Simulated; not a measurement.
# Sb2O3: a trial structure relaxed, part 2 of 2

Where does this trial cell of Sb2O3 go when cell and atoms are let free?

DFT PBE, scalar-relativistic, plane waves, PAW. Earlier steps stand in the parts before.

**4. Second relaxation, mesh chosen anew**

The input, input.yaml:

```yaml
crystal:
  lattice:
    - [3.3519867118, 0.0, 0.0]
    - [0.0, 13.3192363313, 0.0]
    - [0.0, 0.0, 4.2594275905]
  atoms:
    - { symbol: Sb, position: [0.5, 0.3635643423, 0.1625335052] }
    - { symbol: Sb, position: [0.0, 0.1364356577, 0.8374664948] }
    - { symbol: Sb, position: [0.0, 0.8635643423, 0.8374664948] }
    - { symbol: Sb, position: [0.5, 0.6364356577, 0.1625335052] }
    - { symbol: O, position: [0.0, 0.6751069905, 0.904468743] }
    - { symbol: O, position: [0.5, 0.8248930095, 0.095531257] }
    - { symbol: O, position: [0.0, 0.0, 0.0309573389] }
    - { symbol: O, position: [0.5, 0.5, 0.9690426611] }
    - { symbol: O, position: [0.5, 0.1751069905, 0.095531257] }
    - { symbol: O, position: [0.0, 0.3248930095, 0.904468743] }
basis:
  ecutwfc: 420
kpoints:
  mp_grid: { grid: [8, 2, 6] }
hamiltonian:
  xc: pbe
scf:
  occupations: { method: gaussian, width: 0.02 }
output:
  forces: true
  stress: true
  eigenvalues: true
  write_density: true
  write_potential: true
  elf: true
  volumetric_format: npy
relax:
  adjacent_minimum: "off"
  f_tol: 0.01
  max_steps: 80
  cell: { stress_tol: 0.05 }
```

On the command line:

```
> dft run input.yaml --threads 1 --pin off --max-ram 2560MiB --backend cpu --events-out ev --progress --plain --runs-dir out
```

The log of the run:

```text
Warning: RAYON_NUM_THREADS=1 ignored (pool sized by the plan → 1); use --threads N
Engine: dft, aarch64-unknown-linux-gnu
Pseudopotentials: kind: paw
Pseudopotential: Sb, paw, valence charge 15, recommended cutoff 420 eV (normal), Sb.paw
Pseudopotential: O, paw, valence charge 6, recommended cutoff 420 eV (normal), O.paw
Functional definition: PBE
  parameter kappa = 0.804
  parameter beta = 0.06672455060314922
  exchange = pbe_x(kappa = kappa, mu = beta*pi^2/3)
  correlation = pbe_c(beta = beta)
Crystal: 10 atoms, lattice volume = 190.166 Å³
Basis set: ecut = 420 eV, 3689 PW (Γ), exchange–correlation on 48×180×60 points (8 copies of the dense FFT grid, shifted against one another)
Bands: 58, of which v1, the nominal top of the filled ones, is band 48 counted from 1 (47 counted from 0)
Symmetry: 8 space group operations
Space group: Pmmn (ITA 59), of the structure as read, at distance tolerance 5.8e-5 Å
k-points: 40 of 96
Non-local potential: Sb, projectors of the file, l = 0: 2, l = 1: 2, l = 2: 2, l = 3: 2
Non-local potential: O, projectors of the file, l = 0: 2, l = 1: 2, l = 2: 1
PAW form: soft (Blöchl's): semilocal exchange-correlation on the pseudo side does not see the compensation charge
PAW one-centre angular grid: Sb, 590 points (default); XC on 64 Gauss nodes
PAW one-centre angular grid: O, 110 points (default); XC on 64 Gauss nodes
Initial density: superposition of atomic densities (neutral atoms: chi_scale 0, normalization atom), corrected by the library's trained network
Initial wavefunctions: pseudopotential atomic-orbital guess
Functional: x = pbe(κ = 0.804, μ = 0.2195149727645171), c = pbe(β = 0.06672455060314922)
SCF iter   1: F=—  HF=-29338.971476 eV  |F-HF|=—  |Δ(HF+E_count)|=         —  Δρ=2.86e-3  dr2=1.66e-2  ethr=1.77e-3  ⟨swp⟩=6.2  Hψ=9190  notcnv=0
preconditioner: auto → Resta (q_TF=auto, 2.435 Å⁻¹)  ε∞=4.2  [insulator: Δε(μ)=1.887 eV  Ē_g=11.247 eV  σ=0.020 eV  W_gap=1.00  n_scr=54 (ndim 8)  ℏωp=20.2 eV  f_vac=0.119  D(μ)=0.00/eV (n_scr^D=0)  ε∞_Penn≈4.2]
SCF iter   2: F=—  HF=-29338.970172 eV  |F-HF|=—  |Δ(HF+E_count)|=   1.30e-3  Δρ=1.51e-3  dr2=3.08e-3  ethr=1.73e-5  ⟨swp⟩=2.2  Hψ=4864  notcnv=0  defer=188
SCF iter   3: F=—  HF=-29338.971314 eV  |F-HF|=—  |Δ(HF+E_count)|=   1.14e-3  Δρ=7.77e-4  dr2=1.45e-3  ethr=3.20e-6  ⟨swp⟩=2.0  Hψ=3304  notcnv=0  defer=188
SCF iter   4: F=—  HF=-29338.971615 eV  |F-HF|=—  |Δ(HF+E_count)|=   3.00e-4  Δρ=2.72e-4  dr2=1.59e-4  ethr=1.51e-6  ⟨swp⟩=2.0  Hψ=3042  notcnv=0  defer=188
SCF iter   5: F=—  HF=-29338.971716 eV  |F-HF|=—  |Δ(HF+E_count)|=   1.01e-4  Δρ=9.69e-5  dr2=2.81e-5  ethr=1.65e-7  ⟨swp⟩=2.0  Hψ=2941  notcnv=0  defer=188
SCF iter   6: F=—  HF=-29338.971595 eV  |F-HF|=—  |Δ(HF+E_count)|=   1.21e-4  Δρ=4.32e-5  dr2=3.61e-6  ethr=2.93e-8  ⟨swp⟩=2.0  Hψ=3012  notcnv=0  defer=188
SCF iter   7: F=—  HF=-29338.971601 eV  |F-HF|=—  |Δ(HF+E_count)|=   6.63e-6  Δρ=4.01e-5  dr2=2.87e-6  ethr=3.76e-9  ⟨swp⟩=2.0  Hψ=3252  notcnv=0  defer=188
SCF iter   8: F=-29338.971602 eV  HF=-29338.971602 eV  |F-HF|=1.53e-7  |Δ(HF+E_count)|=   3.52e-7  Δρ=6.22e-6  dr2=9.12e-8  ethr=1.04e-10  ⟨swp⟩=13.0  Hψ=17807  notcnv=0
SCF 1 converged in 8 iterations: F = -29338.971602 eV  dr2 = 9.12e-8
relax step   1: F+E_penalty+E_count = -29338.97160199 eV  Δ(F+E_penalty+E_count) = +0.000e0 eV  max|allowed force component| = 4.591e-3 eV/Å  Δτ_max = 0.0000 Å  P = -0.013 GPa  Ω = 190.166 Å³  (8 SCF iters, dr2 threshold 1.00e-7 eV, accepted)
Initial density: handed on by an earlier stage of this run
Initial wavefunctions: pseudopotential atomic-orbital guess (no wavefunctions were taken with the density)
iter 1 solved again at ethr=2.57e-7 eV; its pass at ethr=3.10e-3 eV (dr2=2.47e-4 eV) is discarded
SCF iter   1: F=—  HF=-29338.971778 eV  |F-HF|=—  |Δ(HF+E_count)|=         —  Δρ=7.19e-6  dr2=1.03e-7  ethr=2.57e-7  ⟨swp⟩=3.0  Hψ=15076  notcnv=0
eigensolver tolerance schedule: the retry pair's looser diagonalisation over-reported the residual by 2402.98 of it (diagonalisation noise at 0.25 of the residual, at the tolerance the schedule requests for it); recorded, not acted on — ethr = c·dr2/N_el stays at c = 1.0e-1
preconditioner: auto → Resta (q_TF=auto, 2.435 Å⁻¹)  ε∞=4.2  [insulator: Δε(μ)=1.883 eV  Ē_g=11.254 eV  σ=0.020 eV  W_gap=1.00  n_scr=54 (ndim 8)  ℏωp=20.2 eV  f_vac=0.121  D(μ)=0.00/eV (n_scr^D=0)  ε∞_Penn≈4.2]
SCF iter   2: F=—  HF=-29338.971602 eV  |F-HF|=—  |Δ(HF+E_count)|=   1.76e-4  Δρ=4.05e-6  dr2=4.64e-8  ethr=1.07e-10  ⟨swp⟩=3.1  Hψ=5178  notcnv=0
SCF iter   3: F=—  HF=-29338.971602 eV  |F-HF|=—  |Δ(HF+E_count)|=   5.84e-8  Δρ=2.51e-6  dr2=1.87e-8  ethr=4.83e-11  ⟨swp⟩=2.0  Hψ=3032  notcnv=0
SCF iter   4: F=—  HF=-29338.971602 eV  |F-HF|=—  |Δ(HF+E_count)|=   4.33e-8  Δρ=1.39e-6  dr2=3.28e-9  ethr=1.94e-11  ⟨swp⟩=2.0  Hψ=3244  notcnv=0
SCF iter   5: F=—  HF=-29338.971602 eV  |F-HF|=—  |Δ(HF+E_count)|=  8.77e-10  Δρ=7.65e-7  dr2=8.62e-10  ethr=3.41e-12  ⟨swp⟩=2.8  Hψ=4041  notcnv=0
SCF iter   6: F=—  HF=-29338.971602 eV  |F-HF|=—  |Δ(HF+E_count)|=  3.89e-10  Δρ=4.95e-7  dr2=4.52e-10  ethr=1.00e-12  ⟨swp⟩=2.1  Hψ=3376  notcnv=0
SCF iter   7: F=-29338.971602 eV  HF=-29338.971602 eV  |F-HF|=1.09e-11  |Δ(HF+E_count)|=  5.09e-11  Δρ=7.08e-8  dr2=1.36e-11  ethr=1.00e-12  ⟨swp⟩=5.2  Hψ=11275  notcnv=0
SCF 2 converged in 7 iterations: F = -29338.971602 eV  dr2 = 1.36e-11
relax step   2: F+E_penalty+E_count = -29338.97160202 eV  Δ(F+E_penalty+E_count) = -3.646e-8 eV  max|allowed force component| = 4.571e-3 eV/Å  Δτ_max = 0.0000 Å  P = -0.013 GPa  Ω = 190.166 Å³  stress off target by 4.97e-2 GPa  SCF on the basis re-selected at this cell (its energy is not comparable with the rows above)  (7 SCF iters)
basis re-selected at this cell: Δ(F+E_penalty+E_count) = -3.646e-8 eV, ΔP = -0.000 GPa vs the last step (what re-selecting the basis moved, of the pressure what is left beyond the Pulay correction that the steps carried, after the strain that the cell walked since its last selection, with what the two solves' SCF thresholds leave and, on support functions, any second-order correction that the steps lacked; it is no measure of the basis error at this ecutwfc). This SCF's stress stands 4.97e-2 GPa from its target on what of the cell is left free (relax.cell.stress_tol is 5.00e-2 GPa) and its largest allowed force component is 4.57e-3 eV/Å (relax.f_tol is 1.00e-2 eV/Å): within both
SCF converged after 7 iterations
Free energy (F): -29338.971602 eV
Harris-Foulkes:  -29338.971602 eV  (|F-HF|=1.09e-11)
Internal energy: -29338.971602 eV  (E = F + TS)
E sigma→0 (E₀):  -29338.971602 eV
Fermi energy:    7.214351 eV
--- Per-component energies (eV) ---
  E_band       = -932.050504
  E_kinetic    = 1873.316472
  E_local      = -10073.652637  (includes V_loc(G=0)·N_el)
  E_nonlocal   = 1742.996796
  E_hartree    = 4333.572733
  E_xc         = -993.712381
  E_vxc        = -945.778100  (∫ρ·V_xc dr)
  E_paw        = -19252.266903  (= ΣΔE_a)
  E_vpaw       = -2196.092611  (= ΣTr[D̂ρ^β])
  E_aug_tail   = 0.014375  (compensation charges beyond the density's cutoff)
  E_ewald      = -6969.240058
  E_smearing   = -0.000000  (= −TS)
  E_closure    = 0.000000  (closes the sum)
  Σ components = -29338.971602   (vs F -29338.971602, Δ=0.00e0)
--- Forces (eV/Å), atoms counted from 1 ---
  atom   1  Sb     0.00000000    -0.00383060    -0.00457149
  atom   2  Sb     0.00000000     0.00383060     0.00457149
  atom   3  Sb     0.00000000    -0.00383060     0.00457149
  atom   4  Sb     0.00000000     0.00383060    -0.00457149
  atom   5  O      0.00000000    -0.00352247    -0.00014443
  atom   6  O      0.00000000     0.00352247     0.00014443
  atom   7  O      0.00000000     0.00000000    -0.00276258
  atom   8  O      0.00000000     0.00000000     0.00276258
  atom   9  O      0.00000000    -0.00352247     0.00014443
  atom  10  O      0.00000000     0.00352247    -0.00014443
  max |Σ_I F_I| component: 8.67e-19 eV/Å
--- Stress (GPa, compression-positive) ---
       -0.020048       0.000000       0.000000
        0.000000      -0.049740       0.000000
        0.000000       0.000000       0.030505
  P = ⅓ Tr σ = -0.0131 GPa (-0.131 kbar)
--- Band table (eV; the first three rows and the last of 40) ---
  k-point 0: bands = ["-22.6370", "-22.6208", "-22.6003", "-22.5862", "-22.5385", "-22.5358", "-22.5265", "-22.5240", "-22.5089", "-22.5067", "-22.4832", "-22.4807", "-22.4368", "-22.4280", "-22.4276", "-22.4268", "-22.4243", "-22.4240", "-22.4230", "-22.4152", "-12.8341", "-12.5563", "-12.2093", "-11.5752", "-11.0214", "-10.6446", "-2.4298", "-1.7425", "-1.2254", "-0.2172", "1.2602", "1.7217", "1.8304", "1.9229", "2.0776", "2.5541", "2.7233", "3.2845", "3.5665", "3.6438", "4.0537", "4.1230", "4.3549", "4.7288", "4.9238", "4.9836", "5.0218", "5.3616", "8.8517", "9.0432", "9.7851", "9.9360", "10.2104", "10.4879", "12.1332", "12.6622", "13.0185", "13.3009"]
  k-point 1: bands = ["-22.6370", "-22.6208", "-22.6003", "-22.5861", "-22.5386", "-22.5359", "-22.5266", "-22.5241", "-22.5089", "-22.5065", "-22.4833", "-22.4806", "-22.4363", "-22.4284", "-22.4276", "-22.4262", "-22.4246", "-22.4239", "-22.4224", "-22.4146", "-12.8187", "-12.5417", "-12.1977", "-11.5669", "-11.0162", "-10.6426", "-2.4908", "-1.7494", "-1.4181", "-0.3552", "1.1717", "1.7421", "1.8497", "1.8865", "1.9527", "2.5713", "2.7388", "3.1415", "3.5634", "3.6594", "4.0535", "4.4222", "4.4393", "4.9279", "4.9510", "4.9863", "5.2258", "5.5458", "8.8834", "9.0070", "9.5499", "9.6833", "9.8129", "10.7527", "11.5652", "12.8613", "13.1035", "13.1192"]
  k-point 2: bands = ["-22.6369", "-22.6206", "-22.6001", "-22.5860", "-22.5388", "-22.5361", "-22.5268", "-22.5243", "-22.5089", "-22.5063", "-22.4835", "-22.4803", "-22.4352", "-22.4288", "-22.4277", "-22.4250", "-22.4248", "-22.4240", "-22.4214", "-22.4133", "-12.7873", "-12.5120", "-12.1742", "-11.5504", "-11.0058", "-10.6388", "-2.6175", "-1.7659", "-1.7570", "-0.6158", "1.0769", "1.5425", "1.7835", "1.8889", "2.0182", "2.6063", "2.7704", "2.8950", "3.5426", "3.6061", "4.0485", "4.5228", "4.9361", "4.9919", "5.0914", "5.3660", "5.6928", "5.9903", "8.4895", "8.8129", "9.0159", "9.3388", "9.5939", "10.9049", "11.2456", "12.5871", "12.7680", "13.3657"]
  k-point 39: bands = ["-22.6026", "-22.6026", "-22.6013", "-22.6013", "-22.5484", "-22.5484", "-22.4903", "-22.4903", "-22.4870", "-22.4870", "-22.4774", "-22.4774", "-22.4578", "-22.4578", "-22.4529", "-22.4529", "-22.4064", "-22.4064", "-22.4029", "-22.4029", "-11.4361", "-11.4361", "-11.4343", "-11.4343", "-11.2667", "-11.2667", "-3.1909", "-3.1909", "-1.9818", "-1.9818", "1.2304", "1.2304", "1.6569", "1.6569", "1.9879", "1.9879", "2.1807", "2.1807", "3.5351", "3.5351", "3.9527", "3.9527", "3.9648", "3.9648", "5.0316", "5.0316", "5.4346", "5.4346", "9.5500", "9.5500", "9.8348", "9.8348", "11.2016", "11.2016", "11.9778", "11.9778", "12.0999", "12.0999"]
--- Relaxed structure (1 steps of the walk, 1 accepted, 1 SCFs on fresh bases) ---
  F+E_penalty+E_count = -29338.97160202 eV   max|allowed force component| = 4.571e-3 eV/Å   (the final SCF, on the basis selected at the relaxed cell)
  cell:  # Å, volume = 190.1660 Å³
    - [3.3519867118, 0.0, 0.0]
    - [0.0, 13.3192363313, 0.0]
    - [0.0, 0.0, 4.2594275905]
  atoms:
    - { symbol: Sb, position: [0.5, 0.36356434230000007, 0.1625335052] }
    - { symbol: Sb, position: [0.0, 0.13643565770000002, 0.8374664948] }
    - { symbol: Sb, position: [0.0, 0.8635643423000001, 0.8374664948] }
    - { symbol: Sb, position: [0.5, 0.6364356577, 0.1625335052] }
    - { symbol: O, position: [0.0, 0.6751069905, 0.904468743] }
    - { symbol: O, position: [0.5, 0.8248930095000001, 0.095531257] }
    - { symbol: O, position: [0.0, 0.0, 0.0309573389] }
    - { symbol: O, position: [0.5, 0.5, 0.9690426611] }
    - { symbol: O, position: [0.5, 0.1751069905, 0.095531257] }
    - { symbol: O, position: [0.0, 0.3248930095, 0.904468743] }
```

Run time: 79 s. Hardware: 1 thread of Arm Neoverse V2, shared host; peak memory 0.6 GiB.

Step by step:

| step | E - E(step 1) (eV/cell) | largest force component (eV/Å) | pressure (GPa) | volume (Å³) |
| --- | --- | --- | --- | --- |
| 1 | 0.0000 | 0.0046 | -0.01 | 190.17 |
| 2 | 0.0000 | 0.0046 | -0.01 | 190.17 |

Step 1 is the start. Step 2 repeats the geometry before it on a plane-wave basis chosen anew for that cell, so its energy need not be comparable with the rows above.

|  | before | after | change |
| --- | --- | --- | --- |
| a (Å) | 3.352 | 3.352 | 0.0 % |
| b (Å) | 13.319 | 13.319 | 0.0 % |
| c (Å) | 4.259 | 4.259 | 0.0 % |
| volume (Å³/atom) | 19.02 | 19.02 | 0.0 % |
| shortest distance (Å) | 1.995 | 1.995 | 0.0 % |
| space group (0.01 Å) | Pmmn | Pmmn | same |

The run keeps the 8 symmetry operations of the start, so it could not have lowered the symmetry.

Density in a lattice plane of the grid's cell (edges 13.32 and 4.26 Å, at 0.000 of the third edge), which holds Sb and O.

Values in e/Å³, 6 rows by 12 columns:
```
0.71 1.96 8.84 0.35 5.43 0.09 0.02 0.09 5.43 0.35 8.84 1.96
0.06 0.52 1.11 0.10 0.26 0.03 0.01 0.03 0.26 0.10 1.11 0.52
0.02 0.09 0.14 0.02 0.03 0.02 0.00 0.02 0.03 0.02 0.14 0.09
0.08 0.03 0.03 0.02 0.06 0.04 0.01 0.04 0.06 0.02 0.03 0.03
2.29 0.15 0.09 0.06 0.27 0.07 0.03 0.07 0.27 0.06 0.09 0.15
7.21 0.65 1.01 0.28 3.90 0.11 0.04 0.11 3.90 0.28 1.01 0.65
```
Columns run along the first of these edges and rows up along the second, over one cell in 12 and 6 even steps from the bottom left corner. Atoms in the plane (fractional): Sb at (0.14, 0.84), Sb at (0.86, 0.84), O at (0.68, 0.90), O at (0.00, 0.03), O at (0.32, 0.90).

ELF in the same plane.

Ten even steps from ' ' (0.00) to '@' (0.85):
```
##==::    --==@@%%@@::      ::@@%%@@==--    ::==
..--++--++**..++##++          ++##++..**++--++--
  ..##@@@@++                          ++@@@@##..
==..              ..          ..              ..
@@%%::....    ----::          ::----    ....::%%
--@@::::::..==@@%%%%..      ..%%%%@@==..::::::@@
```
Columns run along the first of these edges and rows up along the second, over one cell in 24 and 6 even steps from the bottom left corner. Atoms in the plane (fractional): Sb at (0.14, 0.84), Sb at (0.86, 0.84), O at (0.68, 0.90), O at (0.00, 0.03), O at (0.32, 0.90).

Both are smooth fields of the valence electrons: close to the nuclei they are not physical.

The highest ELF values outside the cores: 0.88 beside O, off the lines to its neighbours, 0.6 Å from O; 0.86 beside Sb, off the lines to its neighbours, 1.4 Å from Sb; 0.85 in the shell around O, 0.7 Å from O.

**5. Changed: symmetry.detect false, ecutwfc 29.4 Ry**

Changes to input.yaml since step 4:

```diff
@@ -16,4 +16,5 @@
     - { symbol: O, position: [0.0, 0.3248930095, 0.904468743] }
+  symmetry: { detect: false }
 basis:
-  ecutwfc: 420
+  ecutwfc: "29.4 Ry"
 kpoints:
@@ -26,12 +27,3 @@
   forces: true
+  eigenvalues: true
   stress: true
-  eigenvalues: true
-  write_density: true
-  write_potential: true
-  elf: true
-  volumetric_format: npy
-relax:
-  adjacent_minimum: "off"
-  f_tol: 0.01
-  max_steps: 80
-  cell: { stress_tol: 0.05 }
```

On the command line:

```
> dft run input.yaml --threads 1 --pin off --max-ram 2560MiB --backend cpu --events-out ev --progress --plain --runs-dir out
```

The log of the run (excerpt; [...] marks lines left out):

```text
Warning: basis.ecutwfc = 400.00737781602356 eV is below the records' recommended 420 eV, and the density's cutoff is lower with it unless basis.ecutrho_ratio is high enough to keep the records' density cutoff: compare with a run at a higher cutoff
Warning: RAYON_NUM_THREADS=1 ignored (pool sized by the plan → 1); use --threads N
[...]
[... 4 set-up lines as earlier in the session ...]
[...]
Crystal: 10 atoms, lattice volume = 190.166 Å³
Basis set: ecut = 400.00737781602356 eV, 3449 PW (Γ), exchange–correlation on 48×180×60 points (8 copies of the dense FFT grid, shifted against one another)
Bands: 58, of which v1, the nominal top of the filled ones, is band 48 counted from 1 (47 counted from 0)
Symmetry: 1 space group operations
k-points: 52 of 96 (time reversal used)
[...]
SCF iter   1: F=—  HF=-29338.920790 eV  |F-HF|=—  |Δ(HF+E_count)|=         —  Δρ=2.92e-3  dr2=1.68e-2  ethr=1.77e-3  ⟨swp⟩=6.2  Hψ=11961  notcnv=0
[...]
SCF iter   9: F=-29338.921166 eV  HF=-29338.921165 eV  |F-HF|=1.36e-8  |Δ(HF+E_count)|=   3.37e-7  Δρ=1.66e-6  dr2=7.64e-9  ethr=1.04e-10  ⟨swp⟩=9.9  Hψ=12401  notcnv=0
[...]
SCF converged after 9 iterations
Free energy (F): -29338.921166 eV
[...]
E sigma→0 (E₀):  -29338.921166 eV
Fermi energy:    7.214141 eV
[...]
--- Forces (eV/Å), atoms counted from 1 ---
  atom   1  Sb    -0.00000008    -0.00405474    -0.00605096
  atom   2  Sb     0.00000008     0.00405738     0.00604795
  atom   3  Sb    -0.00000012    -0.00405709     0.00604520
  atom   4  Sb     0.00000009     0.00405393    -0.00604684
  atom   5  O      0.00000002    -0.00482168     0.00071344
  atom   6  O      0.00000004     0.00482138    -0.00071295
  atom   7  O     -0.00000000     0.00000201    -0.00300326
  atom   8  O     -0.00000001    -0.00000245     0.00300533
[...]
--- Stress (GPa, compression-positive) ---
       -0.024287       0.000000      -0.000000
        0.000000      -0.052577       0.000002
       -0.000000       0.000002       0.025555
  P = ⅓ Tr σ = -0.0171 GPa (-0.171 kbar)
--- Band table (eV; the first three rows and the last of 52) ---
[...]
```

Wall time 58 s (1 thread of Arm Neoverse V2, shared host); peak memory 0.59 GiB.

| run | ending | energy change | pressure (GPa) | gap (eV) | force (eV/Å) | cycles | time |
| --- | --- | --- | --- | --- | --- | --- | --- |
| step 4 | converged | 0 | 0.0 | 1.88 | 0.01 | - | 79 s |
| variant | converged | +5.0 meV/atom | 0.0 | 1.88 | 0.01 | 9 | 58 s |

Changing the use of symmetry and cutoff moves the energy by +5.0 meV/atom. The lower cutoff gives the higher energy: the smaller basis describes the state less well. The log warns that the cutoff is under what these potentials recommend, so the shift is basis error. The variant is not converged in its settings.

**6. What came out**

What follows sums up all 2 parts. Changes of volume or cell count from the first structure of part 1.

| quantity | value |
| --- | --- |
| symmetry at the end (tolerance 0.02 Å) | space group Pmmn (No. 59) |
| conventional cell | a = 3.352 Å, b = 13.319 Å, c = 4.259 Å, α = 90.00°, β = 90.00°, γ = 90.00° |
| volume | 19.02 Å³/atom |
| energy over the elements (uncorrected; H, N, O, F and Cl as molecules) | -1.12 eV/atom |
| gap on the mesh | 1.88 eV |

What this shows: The space group Pmmn (No. 59) is kept, and the volume per atom grows by 6.0 % from the first guess. It lies below the elements, which doesn't yet make it stable: competing phases were not computed in this session. No finished test with a distortion of lower symmetry is shown, so the end may be a saddle point. Spin-orbit coupling is left out, which matters for the bands of Sb. Layers here are held mostly by dispersion, which this level lacks, so their spacing and the stiffness across them are unreliable there.
